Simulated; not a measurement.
# C3N3Si radical: single points with varied inputs, part 2 of 2

Gaussian basis; the settings change from run to run. The steps go on from the part before.

### 9 PBE-QIDH/aug-pcseg-2

Options: high accuracy.

Contents of in.yaml:

```yaml
crystal:
  periodic: [false, false, false]
  atoms:
    - {symbol: N, position_ang: [1.867202, -2.125942, 0.507832]}
    - {symbol: C, position_ang: [1.247340, -1.179391, 0.283178]}
    - {symbol: Si, position_ang: [0.419132, 0.391811, -0.084178]}
    - {symbol: C, position_ang: [-0.543315, 0.282586, -1.617571]}
    - {symbol: N, position_ang: [-1.091483, 0.289517, -2.632521]}
    - {symbol: C, position_ang: [-0.619940, 0.924084, 1.303762]}
    - {symbol: N, position_ang: [-1.217837, 1.349335, 2.193898]}
basis:
  gaussian: {orbitals: aug-pcseg-2}
magnetization: {spin_polarized: true, initial_magnetization: 1}
hamiltonian: {xc: {name: PBE-QIDH}}
accuracy: high
output: {forces: true}
```

Command:

```sh
$ dft run in.yaml --threads 4 --pin off --events-out ev --progress --plain --max-ram 10444MiB
```

Standard output:

```text
Functional definition: PBE-QIDH
  name "PBE-QIDH"
  cite "Brémond, Sancho-García, Pérez-Jiménez & Adamo, J. Chem. Phys. 141, 031101 (2014) doi:10.1063/1.4890314"
  cite "Perdew, Burke & Ernzerhof, Phys. Rev. Lett. 77, 3865 (1996) doi:10.1103/PhysRevLett.77.3865"
  parameter a = 3^(-1/3)
  parameter c = 1/3
  exchange = (1 - a)*pbe_x + a*exact_x
  correlation = (1 - c)*pbe_c + c*(mp2_os + mp2_ss)
4826 factors; integrals over basis functions are off by at most 3.8e-9 eV
mean field evaluation 1: about -15422.9900 eV, gradient 4.0e1 eV
mean field evaluation 2: about -15423.2466 eV, gradient 4.0e1 eV
mean field evaluation 4: about -15430.8514 eV, gradient 7.3e0 eV
mean field evaluation 8: about -15431.1938 eV, gradient 5.8e-1 eV
mean field evaluation 16: about -15431.2042 eV, gradient 3.0e-2 eV
mean field evaluation 32: about -15431.2042 eV, gradient 3.9e-6 eV
mean field -15431.20424831 eV, -567.0862964793 hartree, gradient 6.6e-8 eV, S^2 0.783113; 0 other end points of the search recorded, 0 dependent functions left out
11 core orbitals not correlated: weight in the atoms' cores, before any rotation towards them, 1.000 or more for the frozen orbitals, at most 0.000 for the correlated occupied ones
reference -15431.20425114 eV, -567.0862965836 hartree; 16, 15 occupied and 299, 300 virtual orbitals, 4826 factors
second order -33.59133809 eV of doubles, -0.00000000 eV of singles
the calculation of the forces begins
Total energy: -15442.40136384 eV, -567.4977828856 hartree
Atom 0 at     1.867202    -2.125942     0.507832 Å, force     0.002428    -0.034201     0.007561 eV/Å
Atom 1 at     1.247340    -1.179391     0.283178 Å, force    -0.024022    -0.010773     0.000846 eV/Å
Atom 2 at     0.419132     0.391811    -0.084178 Å, force     0.100762     0.099001    -0.019104 eV/Å
Atom 3 at    -0.543315     0.282586    -1.617571 Å, force    -0.013845    -0.019316     0.011247 eV/Å
Atom 4 at    -1.091483     0.289517    -2.632521 Å, force    -0.024885    -0.011739    -0.021527 eV/Å
Atom 5 at    -0.619940     0.924084     1.303762 Å, force    -0.014209    -0.020852    -0.002041 eV/Å
Atom 6 at    -1.217837     1.349335     2.193898 Å, force    -0.026229    -0.002118     0.023018 eV/Å
Dipole moment:     0.295039     0.288405    -0.055949 e Å
```

It took 3.2 min on 4 threads of Arm Neoverse V1, shared host; peak memory 3.7 GiB.

Largest force 0.143 eV/Å, dipole 2.00 D, ⟨S²⟩ 0.783.

### 10 PBE0/6-31G*

Set apart from the defaults: atoms shaken by 0.08 Å, D3(BJ) dispersion, relativity set to scalar.

Contents of in.yaml:

```yaml
crystal:
  periodic: [false, false, false]
  atoms:
    - {symbol: N, position_ang: [1.801500, -2.164167, 0.497172]}
    - {symbol: C, position_ang: [1.406180, -1.237317, 0.195631]}
    - {symbol: Si, position_ang: [0.412753, 0.383597, -0.092801]}
    - {symbol: C, position_ang: [-0.566782, 0.304586, -1.655163]}
    - {symbol: N, position_ang: [-1.158788, 0.262719, -2.608610]}
    - {symbol: C, position_ang: [-0.649815, 0.737456, 1.308937]}
    - {symbol: N, position_ang: [-1.168215, 1.307590, 2.233588]}
basis:
  gaussian: {orbitals: "6-31G*"}
magnetization: {spin_polarized: true, initial_magnetization: 1}
hamiltonian: {xc: {name: PBE0}, dispersion: d3bj, pseudopotentials: {relativity: scalar}}
```

The command is unchanged.

Standard output:

```text
Functional definition: PBE0
  name "PBE0"
  cite "Adamo & Barone, J. Chem. Phys. 110, 6158 (1999) doi:10.1063/1.478522"
  cite "Perdew, Burke & Ernzerhof, Phys. Rev. Lett. 77, 3865 (1996) doi:10.1103/PhysRevLett.77.3865"
  parent pbe
  parameter a = 0.25
  parameter kappa = 0.804
  parameter beta = 0.06672455060314922
  exchange = (1 - a)*pbe_x(kappa = kappa, mu = beta*pi^2/3) + a*exact_x
  correlation = pbe_c(beta = beta)
1009 factors; integrals over basis functions are off by at most 7.0e-4 eV
mean field evaluation 1: about -15448.7583 eV, gradient 4.8e1 eV
mean field evaluation 2: about -15391.8423 eV, gradient 1.1e2 eV
mean field evaluation 4: about -15459.1386 eV, gradient 6.9e0 eV
mean field evaluation 8: about -15459.6813 eV, gradient 9.9e-1 eV
mean field evaluation 16: about -15459.6869 eV, gradient 2.9e-3 eV
mean field -15459.68686778 eV, -568.1330134389 hartree, gradient 2.6e-5 eV, S^2 0.759649; 0 other end points of the search recorded, 0 dependent functions left out
reference -15459.68688980 eV, -568.1330142482 hartree; 27, 26 occupied and 82, 83 virtual orbitals, 1009 factors
Total energy: -15459.87832135 eV, -568.1400492276 hartree
Relativity: scalar
```

Wall time 2 s (4 threads of Arm Neoverse V1, shared host); peak memory 0.29 GiB.

⟨S²⟩ 0.760.

### 11 The runs in one table

```
               level  charge  multiplicity  geometry  functions  energy (eV)     time
      B2PLYP/cc-pVTZ       0             4    shaken        214   -15438.184  1.7 min
      B97M-V/cc-pVTZ       0             2   relaxed        214   -15455.923     31 s
   r2SCANh/6-31++G**       0             2   relaxed        137   -15449.882      6 s
     B97/aug-pcseg-2       0             2   relaxed        326   -15455.078     23 s
        B3LYP/STO-3G       0             2   relaxed         39   -15266.000    2.2 s
    r2SCAN50/pcseg-2       0             4   relaxed        214   -15445.383     27 s
     B3LYP5/def2-SVP       1             1    scaled        102   -15431.322   0.75 s
PBE-QIDH/aug-pcseg-2       0             2   relaxed        326   -15442.401  3.2 min
         PBE0/6-31G*       0             2    shaken        109   -15459.878      2 s
```

### 12 Results

The summary covers parts 1 to 2.

| quantity | value |
| --- | --- |
| runs | 9 |
| quickest | B3LYP5/def2-SVP, 0.75 s |
| slowest | PBE-QIDH/aug-pcseg-2, 3.2 min |
| spread of total energies, same state and geometry | 189.9 eV |
| dipole, same state and geometry | 2.00 to 2.42 D |

What this shows: PBE-QIDH/aug-pcseg-2 took 257 times as long as B3LYP5/def2-SVP. The jobs differ in tasks and options as well as level. The totals spread over 190 eV; they can't be compared across methods or bases. At the PBE0-D4/def2-TZVP geometry and in the same state, the sound runs without point charges leave forces up to 6.53 eV/Å (B3LYP/STO-3G). At that geometry and state the dipole changes by 21 % between the lowest and highest value.
